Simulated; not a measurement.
**AsH₄− (triplet): one geometry, many settings**

What do other methods and options give for AsH₄− (triplet) at this geometry, and how long do they take?

Computed with an electronic-structure code, Gaussian basis. Level: the settings change from run to run.

25 further runs of the same task are left out: 2 for a known fault of the program, 6 that didn't finish, 17 set aside as unsound or not needed. Runs told in other sessions of the task aren't counted.

### 1 The geometry

The geometry is a PBE0/def2-TZVPD stationary point (not a proven minimum). No spin-orbit coupling is included. The filled d shell of As may be among the frozen orbitals whatever the setting's name suggests.

5 atoms, charge -1, spin multiplicity 3.

Atoms are counted from 1 here; the program's logs count them from 0.

Bond lengths: As1–H2 1.669 Å, As1–H3 1.669 Å, As1–H4 1.669 Å, As1–H5 1.669 Å. Angles: H2–As1–H3 93.8°, H2–As1–H4 93.8°, H2–As1–H5 150.3°, H3–As1–H4 150.3°, H3–As1–H5 93.8°, H4–As1–H5 93.8°.

### 2 CISD/cc-pVDZ

The input, in.yaml:

```yaml
crystal:
  periodic: [false, false, false]
  atoms:
    - {symbol: As, position_ang: [0.000000, 0.000000, 0.000000]}
    - {symbol: H, position_ang: [0.270354, 0.980803, 1.322816]}
    - {symbol: H, position_ang: [-0.957546, -1.069929, 0.850450]}
    - {symbol: H, position_ang: [0.157024, 1.248386, -1.096259]}
    - {symbol: H, position_ang: [0.530168, -1.159260, -1.077008]}
basis:
  gaussian: {orbitals: cc-pVDZ}
total_charge: -1
magnetization: {spin_polarized: false, initial_magnetization: 2}
correlation: {active_space: {ras: {orbitals: [4, 2, 27], electrons: 10, max_holes: 2, max_particles: 2}, fixed_orbitals: true}}
output: {forces: true}
```

On the command line:

```bash
> dft run in.yaml --threads 1 --pin off --events-out ev --progress --plain --max-ram 2393MiB
```

The program printed:

```text
Functional definition: HF
  name "HF"
  cite "Fock, Z. Phys. 61, 126 (1930) doi:10.1007/BF01340294"
  parent pbe
  exchange = exact_x
  correlation = 0
501 factors; integrals over basis functions are off by at most 1.2e-3 eV
mean field evaluation 1: about -60851.8521 eV, gradient 1.3e1 eV
mean field evaluation 2: about -60851.8801 eV, gradient 1.3e1 eV
mean field evaluation 4: about -60852.6590 eV, gradient 1.2e0 eV
mean field evaluation 8: about -60852.6789 eV, gradient 8.9e-4 eV
mean field -60852.67885178 eV, -2236.2947003756 hartree, gradient 3.4e-6 eV, S^2 2.000000; 0 other end points of the search recorded, 0 dependent functions left out
reference -60852.67885178 eV, -2236.2947003756 hartree; 20, 18 occupied and 27, 29 virtual orbitals, 501 factors
state -60857.39408935 eV, -2236.4679821603 hartree
the calculation of the forces begins
Total energy: -60857.39408935 eV, -2236.4679821603 hartree
Atom 0 at     0.000000     0.000000     0.000000 Å, force    -0.000000    -0.000000    -0.000000 eV/Å
Atom 1 at     0.270354     0.980803     1.322816 Å, force    -0.067638     0.263203     0.274720 eV/Å
Atom 2 at    -0.957546    -1.069929     0.850450 Å, force    -0.096145    -0.284445     0.243247 eV/Å
Atom 3 at     0.157024     1.248386    -1.096259 Å, force     0.169498     0.268093    -0.220724 eV/Å
Atom 4 at     0.530168    -1.159260    -1.077008 Å, force    -0.005715    -0.246850    -0.297243 eV/Å
Dipole moment:     0.000000    -0.000000     0.000000 e Å
```

Wall time 2.5 s (1 thread of Arm Neoverse V1, shared host).

From the report: 27,175 determinants.

### 3 CCSDT on ROHF/6-31G*

in.yaml: that of step 2 with these lines changed.

```diff
@@ -9,6 +9,6 @@
 basis:
-  gaussian: {orbitals: cc-pVDZ}
+  gaussian: {orbitals: "6-31G*"}
 total_charge: -1
 magnetization: {spin_polarized: false, initial_magnetization: 2}
-correlation: {active_space: {ras: {orbitals: [4, 2, 27], electrons: 10, max_holes: 2, max_particles: 2}, fixed_orbitals: true}}
+correlation: {method: ccsdt, electrons: outside_noble_gas}
 output: {forces: true}
```

Launched as before.

The program printed, cut to the lines that bear on the results:

```text
Functional definition: HF
  name "HF"
  cite "Fock, Z. Phys. 61, 126 (1930) doi:10.1007/BF01340294"
  parent pbe
[...]
758 factors; integrals over basis functions are off by at most 5.0e-8 eV
[...]
mean field -60844.81277488 eV, -2236.0056273813 hartree, gradient 7.7e-6 eV, S^2 2.000000; 0 other end points of the search recorded, 0 dependent functions left out
14 core orbitals not correlated: weight in the atoms' cores, before any rotation towards them, 1.000 or more for the frozen orbitals, at most 0.000 for the correlated occupied ones
reference -60844.81277488 eV, -2236.0056273813 hartree; 6, 4 occupied and 23, 25 virtual orbitals, 758 factors
second order -3.10044803 eV of doubles, -0.11144930 eV of singles
cycle   1  -3.75403793 eV  change   -5.4e-1 eV  update   8.2e-2
[...]
cycle  14  -4.21850856 eV  change    5.6e-7 eV  update   2.9e-7
[...]
Total energy: -60849.03128343 eV, -2236.1606547114 hartree
Atom 0 at     0.000000     0.000000     0.000000 Å, force    -0.000000     0.000000    -0.000000 eV/Å
Atom 1 at     0.270354     0.980803     1.322816 Å, force    -0.012244     0.682258     0.805483 eV/Å
Atom 2 at    -0.957546    -1.069929     0.850450 Å, force    -0.436300    -0.740433     0.613052 eV/Å
Atom 3 at     0.157024     1.248386    -1.096259 Å, force     0.291203     0.772779    -0.657605 eV/Å
Atom 4 at     0.530168    -1.159260    -1.077008 Å, force     0.157341    -0.714604    -0.760930 eV/Å
Dipole moment:     0.000000    -0.000000     0.000000 e Å
```

It took 30 s on 1 thread of Arm Neoverse V1, shared host; peak memory 0.45 GiB.

From the report: correlation -4.2185 eV; T1 0.037; largest double amplitude 0.06.

### 4 MRCISD+Q(relaxed)(4,4)/STO-3G

in.yaml: that of step 3 with these lines changed.

```diff
@@ -9,6 +9,6 @@
 basis:
-  gaussian: {orbitals: "6-31G*"}
+  gaussian: {orbitals: STO-3G}
 total_charge: -1
 magnetization: {spin_polarized: false, initial_magnetization: 2}
-correlation: {method: ccsdt, electrons: outside_noble_gas}
-output: {forces: true}
+correlation: {method: fic_mrcisd_q_relaxed, electrons: valence, active_space: {window: {electrons: 4, orbitals: 4}, states: [{multiplicity: 3, weights: [0.5, 0.5, 1]}, {multiplicity: 5, weights: [1]}]}}
+scf: {lower_state_search: off}
```

Launched as before.

The program printed, cut to the lines that bear on the results:

```text
Functional definition: HF
  name "HF"
  cite "Fock, Z. Phys. 61, 126 (1930) doi:10.1007/BF01340294"
  parent pbe
[...]
276 factors; integrals over basis functions are off by at most 4.0e-8 eV
[...]
mean field -60167.11754666 eV, -2211.1007871025 hartree, gradient 2.0e-6 eV, S^2 2.000000; 0 other end points of the search recorded, 0 dependent functions left out
reference -60167.11754666 eV, -2211.1007871025 hartree; 20, 18 occupied and 2, 4 virtual orbitals, 276 factors
state -60167.22627631 eV, -2211.1047828436 hartree
state -60161.84833046 eV, -2210.9071469789 hartree
state -60160.99006430 eV, -2210.8756062794 hartree
contracted CI cycle   1: correlation 0.00000000 eV, 0.0000000000 hartree, residual 7.20e0 eV
contracted CI cycle   2: correlation -1.76620119 eV, -0.0649066965 hartree, residual 2.04e0 eV
[...]
state -60157.82844466 eV, -2210.7594189007 hartree
contracted CI cycle   1: correlation 0.00000000 eV, 0.0000000000 hartree, residual 5.91e0 eV
contracted CI cycle   2: correlation -1.39796428 eV, -0.0513742397 hartree, residual 1.72e0 eV
contracted CI cycle   3: correlation -1.49361234 eV, -0.0548892412 hartree, residual 3.31e-1 eV
contracted CI cycle   4: correlation -1.49823220 eV, -0.0550590177 hartree, residual 9.02e-2 eV
contracted CI cycle   5: correlation -1.49851851 eV, -0.0550695394 hartree, residual 2.34e-2 eV
contracted CI cycle   6: correlation -1.49853097 eV, -0.0550699974 hartree, residual 9.24e-3 eV
contracted CI cycle   7: correlation -1.49853283 eV, -0.0550700659 hartree, residual 1.65e-3 eV
state -60157.82844466 eV, -2210.7594189007 hartree; corrected -60159.43742871 eV, -2210.8185479737 hartree
Total energy: -60163.38116261 eV, -2210.9634775214 hartree
Checks for a lower state left out: stability, starts, cluster_reference, orbital_swaps, neighbouring_geometries, increment
```

Run time: 0.82 s. Hardware: 1 thread of Arm Neoverse V1, shared host.

From the report: 18 determinants; active occupations (of the averaged states) 1.33, 1.31, 0.85, 0.52.

### 5 CCSDT(Q)/B on ROHF/6-31G

The input, in.yaml:

```yaml
crystal:
  periodic: [false, false, false]
  atoms:
    - {symbol: As, position_ang: [0.000000, 0.000000, 0.000000]}
    - {symbol: H, position_ang: [0.270354, 0.980803, 1.322816]}
    - {symbol: H, position_ang: [-0.957546, -1.069929, 0.850450]}
    - {symbol: H, position_ang: [0.157024, 1.248386, -1.096259]}
    - {symbol: H, position_ang: [0.530168, -1.159260, -1.077008]}
basis:
  gaussian: {orbitals: 6-31G}
total_charge: -1
magnetization: {spin_polarized: false, initial_magnetization: 2}
correlation: {method: ccsdt_q_b, electrons: outside_noble_gas, diis_vectors: 4}
```

Same command.

The program printed, cut to the lines that bear on the results:

```text
Functional definition: HF
  name "HF"
  cite "Fock, Z. Phys. 61, 126 (1930) doi:10.1007/BF01340294"
  parent pbe
[...]
655 factors; integrals over basis functions are off by at most 8.7e-8 eV
[...]
mean field -60842.93070381 eV, -2235.9364625455 hartree, gradient 7.9e-6 eV, S^2 2.000000; 0 other end points of the search recorded, 0 dependent functions left out
14 core orbitals not correlated: weight in the atoms' cores, before any rotation towards them, 0.999 or more for the frozen orbitals, at most 0.000 for the correlated occupied ones
reference -60842.93070381 eV, -2235.9364625455 hartree; 6, 4 occupied and 17, 19 virtual orbitals, 655 factors
second order -2.07046451 eV of doubles, -0.08969999 eV of singles
cycle   1  -2.63909339 eV  change   -4.7e-1 eV  update   6.9e-2
[...]
cycle  14  -2.97543058 eV  change    3.1e-7 eV  update   6.0e-7
perturbative correction -0.00217122 eV, -0.0000797907 hartree
Total energy: -60845.90830561 eV, -2236.0458873934 hartree
```

Wall time 6 s (1 thread of Arm Neoverse V1, shared host).

From the report: correlation -2.9776 eV; T1 0.028; largest double amplitude 0.07.

### 6 BCCD(T) on UHF/6-31G*

in.yaml: that of step 5 with these lines changed.

```diff
@@ -9,5 +9,6 @@
 basis:
-  gaussian: {orbitals: 6-31G}
+  gaussian: {orbitals: "6-31G*"}
 total_charge: -1
-magnetization: {spin_polarized: false, initial_magnetization: 2}
-correlation: {method: ccsdt_q_b, electrons: outside_noble_gas, diis_vectors: 4}
+magnetization: {spin_polarized: true, initial_magnetization: 2}
+correlation: {method: bccd_t, electrons: outside_noble_gas}
+output: {forces: true}
```

The command is unchanged.

The program printed, cut to the lines that bear on the results:

```text
Functional definition: HF
  name "HF"
  cite "Fock, Z. Phys. 61, 126 (1930) doi:10.1007/BF01340294"
  parent pbe
[...]
459 factors; integrals over basis functions are off by at most 6.6e-4 eV
[...]
mean field -60845.04315477 eV, -2236.0140936862 hartree, gradient 1.0e-5 eV, S^2 2.037330; 0 other end points of the search recorded, 0 dependent functions left out
14 core orbitals not correlated: weight in the atoms' cores, before any rotation towards them, 1.000 or more for the frozen orbitals, at most 0.000 for the correlated occupied ones
reference -60845.04315477 eV, -2236.0140936862 hartree; 6, 4 occupied and 23, 25 virtual orbitals, 459 factors
second order -2.98913914 eV of doubles, -0.00000000 eV of singles
cycle   1  -3.55189668 eV  change   -5.6e-1 eV  update   7.5e-2
[...]
cycle  12  -3.84142969 eV  change    5.0e-7 eV  update   1.1e-6
perturbative correction -0.11999647 eV, -0.0044097890 hartree
[...]
Total energy: -60849.00458093 eV, -2236.1596734126 hartree
Atom 0 at     0.000000     0.000000     0.000000 Å, force    -0.000000     0.000000    -0.000000 eV/Å
Atom 1 at     0.270354     0.980803     1.322816 Å, force    -0.015286     0.675707     0.795941 eV/Å
Atom 2 at    -0.957546    -1.069929     0.850450 Å, force    -0.428487    -0.733264     0.607504 eV/Å
Atom 3 at     0.157024     1.248386    -1.096259 Å, force     0.291277     0.763852    -0.649636 eV/Å
Atom 4 at     0.530168    -1.159260    -1.077008 Å, force     0.152496    -0.706295    -0.753809 eV/Å
Dipole moment:     0.000000    -0.000000     0.000000 e Å
```

Wall time 2.9 s (1 thread of Arm Neoverse V1, shared host).

From the report: ⟨S²⟩ of the determinant 2.037 (pure triplet: 2.00); correlation -3.9614 eV; largest double amplitude 0.05.

### 7 CCSD(T)/aug-cc-pVDZ

in.yaml: that of step 6 with these lines changed.

```diff
@@ -9,6 +9,6 @@
 basis:
-  gaussian: {orbitals: "6-31G*"}
+  gaussian: {orbitals: aug-cc-pVDZ}
 total_charge: -1
-magnetization: {spin_polarized: true, initial_magnetization: 2}
-correlation: {method: bccd_t, electrons: outside_noble_gas}
-output: {forces: true}
+magnetization: {spin_polarized: false, initial_magnetization: 2}
+hamiltonian: {xc: {name: r2SCAN}}
+correlation: {method: ccsd_t, electrons: outside_noble_gas}
```

Launched as before.

The program printed, cut to the lines that bear on the results:

```text
Functional definition: r2SCAN
  name "r2SCAN"
  cite "Furness, Kaplan, Ning, Perdew & Sun, J. Phys. Chem. Lett. 11, 8208 (2020) doi:10.1021/acs.jpclett.0c02405"
  cite "Furness, Kaplan, Ning, Perdew & Sun, J. Phys. Chem. Lett. 11, 9248 (2020) doi:10.1021/acs.jpclett.0c03077"
  parent r2scan
[...]
758 factors; integrals over basis functions are off by at most 9.3e-4 eV
[...]
mean field -60901.84841937 eV, -2238.1016486563 hartree, gradient 3.2e-6 eV, S^2 2.000000; 0 other end points of the search recorded, 0 dependent functions left out
[...]
14 core orbitals not correlated: weight in the atoms' cores, before any rotation towards them, 1.000 or more for the frozen orbitals, at most 0.000 for the correlated occupied ones
reference -60852.95904242 eV, -2236.3049971919 hartree; 6, 4 occupied and 52, 54 virtual orbitals, 758 factors
second order -4.82513971 eV of doubles, -0.30072435 eV of singles
cycle   1  -5.59204317 eV  change   -4.7e-1 eV  update   6.5e-2
[...]
cycle  11  -5.80821350 eV  change   -2.6e-6 eV  update   6.2e-6
perturbative correction -0.22336176 eV, -0.0082083931 hartree
Total energy: -60858.99061768 eV, -2236.5266534942 hartree
```

Run time: 9.5 s. Hardware: 1 thread of Arm Neoverse V1, shared host.

From the report: correlation -6.0316 eV; T1 0.023; largest double amplitude 0.04. The orbitals are Kohn-Sham ones, so correlation energy and T1 don't compare with those on Hartree-Fock orbitals.

### 8 MP2 on UHF/cc-pVDZ

in.yaml: that of step 7 with these lines changed.

```diff
@@ -9,6 +9,5 @@
 basis:
-  gaussian: {orbitals: aug-cc-pVDZ}
+  gaussian: {orbitals: cc-pVDZ}
 total_charge: -1
-magnetization: {spin_polarized: false, initial_magnetization: 2}
-hamiltonian: {xc: {name: r2SCAN}}
-correlation: {method: ccsd_t, electrons: outside_noble_gas}
+magnetization: {spin_polarized: true, initial_magnetization: 2}
+correlation: {method: mp2, electrons: valence}
```

Same command.

The program printed:

```text
Functional definition: HF
  name "HF"
  cite "Fock, Z. Phys. 61, 126 (1930) doi:10.1007/BF01340294"
  parent pbe
  exchange = exact_x
  correlation = 0
501 factors; integrals over basis functions are off by at most 1.2e-3 eV
mean field evaluation 1: about -60851.8960 eV, gradient 1.0e1 eV
mean field evaluation 2: about -60851.9206 eV, gradient 1.0e1 eV
mean field evaluation 4: about -60852.8563 eV, gradient 1.5e0 eV
mean field evaluation 8: about -60852.8960 eV, gradient 2.8e-4 eV
mean field -60852.89600562 eV, -2236.3026806320 hartree, gradient 1.6e-6 eV, S^2 2.032962; 0 other end points of the search recorded, 0 dependent functions left out
9 core orbitals not correlated: weight in the atoms' cores, before any rotation towards them, 1.000 or more for the frozen orbitals, at most 0.000 for the correlated occupied ones
reference -60852.89600562 eV, -2236.3026806320 hartree; 11, 9 occupied and 27, 29 virtual orbitals, 501 factors
second order -4.41901580 eV of doubles, -0.00000000 eV of singles
Total energy: -60857.31502142 eV, -2236.4650764674 hartree
```

It took 0.64 s on 1 thread of Arm Neoverse V1, shared host.

From the report: ⟨S²⟩ of the determinant 2.033 (pure triplet: 2.00).

### 9 BCCD(T) on UHF/def2-mTZVP

in.yaml: that of step 8 with these lines changed.

```diff
@@ -9,5 +9,6 @@
 basis:
-  gaussian: {orbitals: cc-pVDZ}
+  gaussian: {orbitals: def2-mTZVP}
 total_charge: -1
 magnetization: {spin_polarized: true, initial_magnetization: 2}
-correlation: {method: mp2, electrons: valence}
+correlation: {method: bccd_t, electrons: outside_noble_gas}
+output: {forces: true}
```

The command is unchanged.

The program printed, cut to the lines that bear on the results:

```text
Functional definition: HF
  name "HF"
  cite "Fock, Z. Phys. 61, 126 (1930) doi:10.1007/BF01340294"
  parent pbe
[...]
521 factors; integrals over basis functions are off by at most 3.9e-4 eV
[...]
mean field -60853.60945100 eV, -2236.3288992664 hartree, gradient 1.4e-6 eV, S^2 2.028549; 0 other end points of the search recorded, 0 dependent functions left out
14 core orbitals not correlated: weight in the atoms' cores, before any rotation towards them, 1.000 or more for the frozen orbitals, at most 0.000 for the correlated occupied ones
reference -60853.60945100 eV, -2236.3288992664 hartree; 6, 4 occupied and 28, 30 virtual orbitals, 521 factors
second order -3.27427058 eV of doubles, -0.00000000 eV of singles
cycle   1  -3.83322507 eV  change   -5.6e-1 eV  update   7.4e-2
[...]
cycle  12  -4.11497652 eV  change    3.3e-7 eV  update   7.5e-7
perturbative correction -0.14167165 eV, -0.0052063371 hartree
[...]
Total energy: -60857.86609917 eV, -2236.4853282014 hartree
Atom 0 at     0.000000     0.000000     0.000000 Å, force     0.000000    -0.000000     0.000000 eV/Å
Atom 1 at     0.270354     0.980803     1.322816 Å, force     0.011140     0.344329     0.416436 eV/Å
Atom 2 at    -0.957546    -1.069929     0.850450 Å, force    -0.240065    -0.374021     0.307546 eV/Å
Atom 3 at     0.157024     1.248386    -1.096259 Å, force     0.131233     0.398282    -0.340964 eV/Å
Atom 4 at     0.530168    -1.159260    -1.077008 Å, force     0.097692    -0.368591    -0.383018 eV/Å
Dipole moment:     0.000000    -0.000000     0.000000 e Å
```

Run time: 3.7 s. Hardware: 1 thread of Arm Neoverse V1, shared host.

From the report: ⟨S²⟩ of the determinant 2.029 (pure triplet: 2.00); correlation -4.2566 eV; largest double amplitude 0.05.

### 10 BCCD(T) on UHF/6-31G

in.yaml: that of step 9 with these lines changed.

```diff
@@ -9,6 +9,5 @@
 basis:
-  gaussian: {orbitals: def2-mTZVP}
+  gaussian: {orbitals: 6-31G, point_charges: [{charge: 0.50, position_ang: [4.779, 0.003, 0.754]}]}
 total_charge: -1
 magnetization: {spin_polarized: true, initial_magnetization: 2}
-correlation: {method: bccd_t, electrons: outside_noble_gas}
-output: {forces: true}
+correlation: {method: bccd_t, electrons: valence}
```

The command is unchanged.

The program printed, cut to the lines that bear on the results:

```text
Functional definition: HF
  name "HF"
  cite "Fock, Z. Phys. 61, 126 (1930) doi:10.1007/BF01340294"
  parent pbe
[...]
382 factors; integrals over basis functions are off by at most 2.7e-4 eV
[...]
mean field -60844.60152999 eV, -2235.9978642750 hartree, gradient 2.1e-6 eV, S^2 2.047565; 0 other end points of the search recorded, 0 dependent functions left out
9 core orbitals not correlated: weight in the atoms' cores, before any rotation towards them, 1.000 or more for the frozen orbitals, at most 0.000 for the correlated occupied ones
reference -60844.60152999 eV, -2235.9978642750 hartree; 11, 9 occupied and 17, 19 virtual orbitals, 382 factors
second order -5.97433759 eV of doubles, -0.00000000 eV of singles
cycle   1  -6.06999073 eV  change   -9.6e-2 eV  update   6.9e-2
[...]
cycle   9  -6.39715508 eV  change    2.1e-5 eV  update   1.0e-5
perturbative correction -0.09209236 eV, -0.0033843320 hartree
Total energy: -60851.09077743 eV, -2236.2363397199 hartree
```

Run time: 1.2 s. Hardware: 1 thread of Arm Neoverse V1, shared host.

From the report: ⟨S²⟩ of the determinant 2.048 (pure triplet: 2.00); correlation -6.4892 eV; largest double amplitude 0.07.

### 11 All runs side by side

Where basis and cores are those of an earlier UCCSDT(Q)/aug-cc-pVDZ run (-60859.2257 eV), and the records show the same count of frozen orbitals and kind of state, the miss against it is given; a blank cell means that this couldn't be shown.

```tsv
level	correlated	functions	energy (eV)	from UCCSDT(Q) (meV)	time
CISD/cc-pVDZ	outside noble gas	47	-60857.3941		2.5 s
CCSDT on ROHF/6-31G*	outside noble gas	43	-60849.0313		30 s
MRCISD+Q(relaxed)(4,4)/STO-3G (mean of several states)	valence	22	-60163.3812		0.82 s
CCSDT(Q)/B on ROHF/6-31G	outside noble gas	37	-60845.9083		6 s
BCCD(T) on UHF/6-31G*	outside noble gas	43	-60849.0046		2.9 s
CCSD(T)/aug-cc-pVDZ (on r2SCAN orbitals)	outside noble gas	72	-60858.9906	235.1	9.5 s
MP2 on UHF/cc-pVDZ	valence	47	-60857.3150		0.64 s
BCCD(T) on UHF/def2-mTZVP	outside noble gas	48	-60857.8661		3.7 s
BCCD(T) on UHF/6-31G (beside a point charge)	valence	37	-60851.0908		1.2 s
```

### 12 What came out

```
quantity                       value
    runs                           9
quickest  MP2 on UHF/cc-pVDZ, 0.64 s
 slowest  CCSDT on ROHF/6-31G*, 30 s
```

What this shows: Total energies in different bases, with other cores or another treatment of relativity can't be set against each other. «valence» and «outside noble gas» are the program's key words; the logs give how many orbitals each freezes, and for Ga to Kr the 3d shell needn't follow the word's plain sense. CCSDT on ROHF/6-31G* took 46 times as long as MP2 on UHF/cc-pVDZ; the jobs differ in more than the method. Cores frozen from Kohn-Sham orbitals shift the total energy.
